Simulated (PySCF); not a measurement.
# TlO at other levels of theory, part 3 of 3

PySCF 2.14.0; each run moves one setting of the base script, with the edits that it forces. Earlier steps stand in the parts before.

### 5 SCF alone

Run 3 changes step after the SCF: mp2 → none.

input.py reads:

```python
from pyscf import gto, scf

mol = gto.M(
    atom='Tl 0 0 0; O 0 0 1.928',
    basis='sbkjc',
    ecp={'Tl': 'sbkjc', 'O': 'sbkjc'},
    charge=0,
    spin=1,
    symmetry=True,
    verbose=4,
)
mf = scf.UHF(mol)
mf.kernel()
mf.dip_moment()
print('orbital energies (hartree):', [e[max(0, n-3):n+3].round(4) for e, n in zip(mf.mo_energy, mol.nelec)])
```

Run with:

```console
$ OMP_NUM_THREADS=1 python input.py
```

What it wrote:

```text
[lines on the frontier levels of each cycle are left out]
[... 48 set-up lines left out, the same as in an earlier log ...]
init E= -186.863827044416

cycle= 1 E= -184.994461401799  delta_E= 1.87  |g|= 2.75  |ddm|= 4.03
cycle= 2 E= -186.727107578546  delta_E= -1.73  |g|= 1.54  |ddm|= 4.04
cycle= 3 E= -187.303019600632  delta_E= -0.576  |g|= 0.248  |ddm|= 1.52
cycle= 4 E= -187.328013799044  delta_E= -0.025  |g|= 0.15  |ddm|= 0.33
cycle= 5 E= -187.342977626247  delta_E= -0.015  |g|= 0.0373  |ddm|= 0.147
cycle= 6 E= -187.34707801038  delta_E= -0.0041  |g|= 0.0165  |ddm|= 0.121
cycle= 7 E= -187.34809232187  delta_E= -0.00101  |g|= 0.00766  |ddm|= 0.074
cycle= 8 E= -187.348309574702  delta_E= -0.000217  |g|= 0.00199  |ddm|= 0.049
cycle= 9 E= -187.34832124617  delta_E= -1.17e-05  |g|= 0.000626  |ddm|= 0.0109
cycle= 10 E= -187.348322153669  delta_E= -9.07e-07  |g|= 0.00029  |ddm|= 0.00195
cycle= 11 E= -187.348322406691  delta_E= -2.53e-07  |g|= 0.000107  |ddm|= 0.00104
cycle= 12 E= -187.348322451666  delta_E= -4.5e-08  |g|= 4.48e-05  |ddm|= 0.000462
cycle= 13 E= -187.348322458547  delta_E= -6.88e-09  |g|= 1.58e-05  |ddm|= 0.000216
cycle= 14 E= -187.348322459075  delta_E= -5.28e-10  |g|= 4.11e-06  |ddm|= 7.05e-05
Extra cycle  E= -187.348322459103  delta_E= -2.73e-11  |g|= 2.32e-06  |ddm|= 8.72e-06
converged SCF energy = -187.348322459103  <S^2> = 0.78425251  2S+1 = 2.0339641
Dipole moment(X, Y, Z, Debye):  0.00000,  0.00000, -3.94874
orbital energies (hartree): [array([-0.4596, -0.4596, -0.3772,  0.0465,  0.0465,  0.1305]), array([-0.4218, -0.4019, -0.4019,  0.0514,  0.0514,  0.0577])]
```

It took 0.89 s on 1 thread of Arm Neoverse V1, shared host.

Outcome: E(SCF) = -187.348322 Eh (no change), 14 cycles, ⟨S²⟩ = 0.784, μ = 3.95 D.

### 6 Pw6b95 (UKS)

Run 4 changes functional: none (Hartree–Fock) → pw6b95; SCF type: UHF → UKS; step after the SCF: mp2 → analyze.

input.py reads:

```python
from pyscf import gto, dft

mol = gto.M(
    atom='Tl 0 0 0; O 0 0 1.928',
    basis='sbkjc',
    ecp={'Tl': 'sbkjc', 'O': 'sbkjc'},
    charge=0,
    spin=1,
    symmetry=True,
    verbose=4,
)
mf = dft.UKS(mol, xc='pw6b95')
mf.kernel()
mf.mulliken_pop()
mf.dip_moment()
print('orbital energies (hartree):', [e[max(0, n-3):n+3].round(4) for e, n in zip(mf.mo_energy, mol.nelec)])
```

Run with:

```console
$ OMP_NUM_THREADS=1 python input.py
```

What it wrote:

```text
[lines on the frontier levels of each cycle are left out]
[... 30 set-up lines left out, the same as in an earlier log ...]
******** <class 'pyscf.dft.uks_symm.SymAdaptedUKS'> ********
method = SymAdaptedUKS
[... 13 set-up lines left out, the same as in an earlier log ...]
XC library pyscf.dft.libxc version 7.0.0
    S. Lehtola, C. Steigemann, M. J.T. Oliveira, and M. A.L. Marques.,  SoftwareX 7, 1–5 (2018)
XC functionals = pw6b95
    Y. Zhao and D. G. Truhlar.,  J. Phys. Chem. A 109, 5656 (2005)
radial grids:
    Treutler-Ahlrichs [JCP 102, 346 (1995); DOI:10.1063/1.469408] (M4) radial grids
[... 1 set-up line left out, the same as in an earlier log ...]
becke partition: Becke, JCP 88, 2547 (1988); DOI:10.1063/1.454033
pruning grids: <function nwchem_prune>
grids dens level: 3
symmetrized grids: True
atomic radii adjust function: <function treutler_atomic_radii_adjust>
small_rho_cutoff = 0
[... 3 set-up lines left out, the same as in an earlier log ...]
tot grids = 37016
init E= -187.725642301928

cycle= 1 E= -174.70068530683  delta_E=   13  |g|= 5.17  |ddm|= 5.65
cycle= 2 E= -177.337352767826  delta_E= -2.64  |g|= 5.45  |ddm|= 9.54
cycle= 3 E= -185.929281833408  delta_E= -8.59  |g|= 2.02  |ddm|= 7.28
cycle= 4 E= -181.228603561957  delta_E=  4.7  |g|= 2.48  |ddm|= 3.83
cycle= 5 E= -188.284578314118  delta_E= -7.06  |g|= 0.724  |ddm|=  3.3
cycle= 6 E= -188.626592102509  delta_E= -0.342  |g|= 0.235  |ddm|= 1.14
cycle= 7 E= -188.64957969438  delta_E= -0.023  |g|= 0.112  |ddm|= 0.282
cycle= 8 E= -188.658601309162  delta_E= -0.00902  |g|= 0.0275  |ddm|= 0.15
cycle= 9 E= -188.659186178625  delta_E= -0.000585  |g|= 0.00262  |ddm|= 0.0475
cycle= 10 E= -188.659194362061  delta_E= -8.18e-06  |g|= 0.00108  |ddm|= 0.0103
cycle= 11 E= -188.659195505011  delta_E= -1.14e-06  |g|= 0.000542  |ddm|= 0.00272
cycle= 12 E= -188.65919580459  delta_E= -3e-07  |g|= 0.000165  |ddm|= 0.000853
cycle= 13 E= -188.659195879119  delta_E= -7.45e-08  |g|= 1.14e-05  |ddm|= 0.000761
cycle= 14 E= -188.659195879519  delta_E= -4e-10  |g|= 1.11e-06  |ddm|= 6.01e-05
Extra cycle  E= -188.659195879519  delta_E= -2.56e-13  |g|= 1.36e-06  |ddm|= 3.38e-06
converged SCF energy = -188.659195879519  <S^2> = 0.76222951  2S+1 = 2.0121923
 ** Mulliken pop       alpha | beta **
pop of  0 Tl 5s        1.00435 | 1.00437
pop of  0 Tl 6s        0.69821 | 0.69732
pop of  0 Tl 7s        0.25119 | 0.16208
pop of  0 Tl 8s        0.02843 | 0.02834
pop of  0 Tl 5px       0.98984 | 0.99003
pop of  0 Tl 5py       0.98984 | 0.99003
pop of  0 Tl 5pz       0.99168 | 0.99089
pop of  0 Tl 6px       0.05041 | 0.06468
pop of  0 Tl 6py       0.05041 | 0.06468
pop of  0 Tl 6pz       0.19423 | 0.03772
pop of  0 Tl 7px       0.02731 | 0.04163
pop of  0 Tl 7py       0.02731 | 0.04163
pop of  0 Tl 7pz       0.02085 | 0.01120
pop of  0 Tl 8px       0.00701 | 0.00715
pop of  0 Tl 8py       0.00701 | 0.00715
pop of  0 Tl 8pz       0.01073 | 0.00641
pop of  0 Tl 5dxy      0.66734 | 0.66729
pop of  0 Tl 5dyz      0.67091 | 0.67326
pop of  0 Tl 5dz^2     0.66830 | 0.65058
pop of  0 Tl 5dxz      0.67091 | 0.67326
pop of  0 Tl 5dx2-y2    0.66734 | 0.66729
pop of  0 Tl 6dxy      0.26416 | 0.26427
pop of  0 Tl 6dyz      0.26333 | 0.26287
pop of  0 Tl 6dz^2     0.26566 | 0.26576
pop of  0 Tl 6dxz      0.26333 | 0.26287
pop of  0 Tl 6dx2-y2    0.26416 | 0.26427
pop of  0 Tl 7dxy      0.06851 | 0.06845
pop of  0 Tl 7dyz      0.07506 | 0.07520
pop of  0 Tl 7dz^2     0.07015 | 0.07060
pop of  0 Tl 7dxz      0.07506 | 0.07520
pop of  0 Tl 7dx2-y2    0.06851 | 0.06845
pop of  1 O 2s        0.72829 | 0.71225
pop of  1 O 3s        0.21657 | 0.22641
pop of  1 O 2px       0.66414 | 0.62143
pop of  1 O 2py       0.66414 | 0.62143
pop of  1 O 2pz       0.68432 | 0.10619
pop of  1 O 3px       0.25199 | 0.26374
pop of  1 O 3py       0.25199 | 0.26374
pop of  1 O 3pz       0.16702 | 0.02990
In total            14.00000 | 13.00000
 ** Mulliken atomic charges   ( Nelec_alpha | Nelec_beta ) **
charge of  0Tl =      0.47355  (    10.37155     10.15491 )
charge of  1O =     -0.47355  (     3.62845      2.84509 )
Dipole moment(X, Y, Z, Debye):  0.00000,  0.00000, -4.00262
orbital energies (hartree): [array([-0.2924, -0.2924, -0.2868, -0.0419, -0.0419,  0.0389]), array([-0.3777, -0.2648, -0.2648, -0.126 , -0.0365, -0.0365])]
```

It took 4.6 s on 1 thread of Arm Neoverse V1, shared host; peak memory 0.18 GiB.

Outcome: E(SCF) = -188.659196 Eh, 14 cycles, ⟨S²⟩ = 0.762, μ = 4.00 D.

### 7 Comparison

This closing draws on all 3 parts.

```csv
run,E(SCF) (hartree),from base (eV),cycles,"gap, α spin (eV)",SCF dipole (D),after the SCF
base,-187.348322,0,14,11.53,3.95,"MP2 correlation -5.054 eV, core frozen"
gradient,-187.348322,0.0000,14,11.53,3.95,n/a
geometry optimisation,-187.348322,0.0000,14,11.53,n/a,"bond 2.154 Å, -0.438 eV"
SCF alone,-187.348322,0.0000,14,11.53,3.95,n/a
pw6b95 (UKS),-188.659196,not comparable,14,6.66,4.00,n/a
```

SCF columns refer to the geometry typed in the script.

Wall time on 1 thread of Arm Neoverse V1, shared host, start-up included: base 1.1 s; gradient 1.7 s; geometry optimisation 4.9 s; SCF alone 0.89 s; pw6b95 (UKS) 4.6 s.

**Reading.** Total energies of different functionals can't be compared with each other; differences within one functional can. The dearest run is “geometry optimisation”, at 4.9 s against 1.1 s.
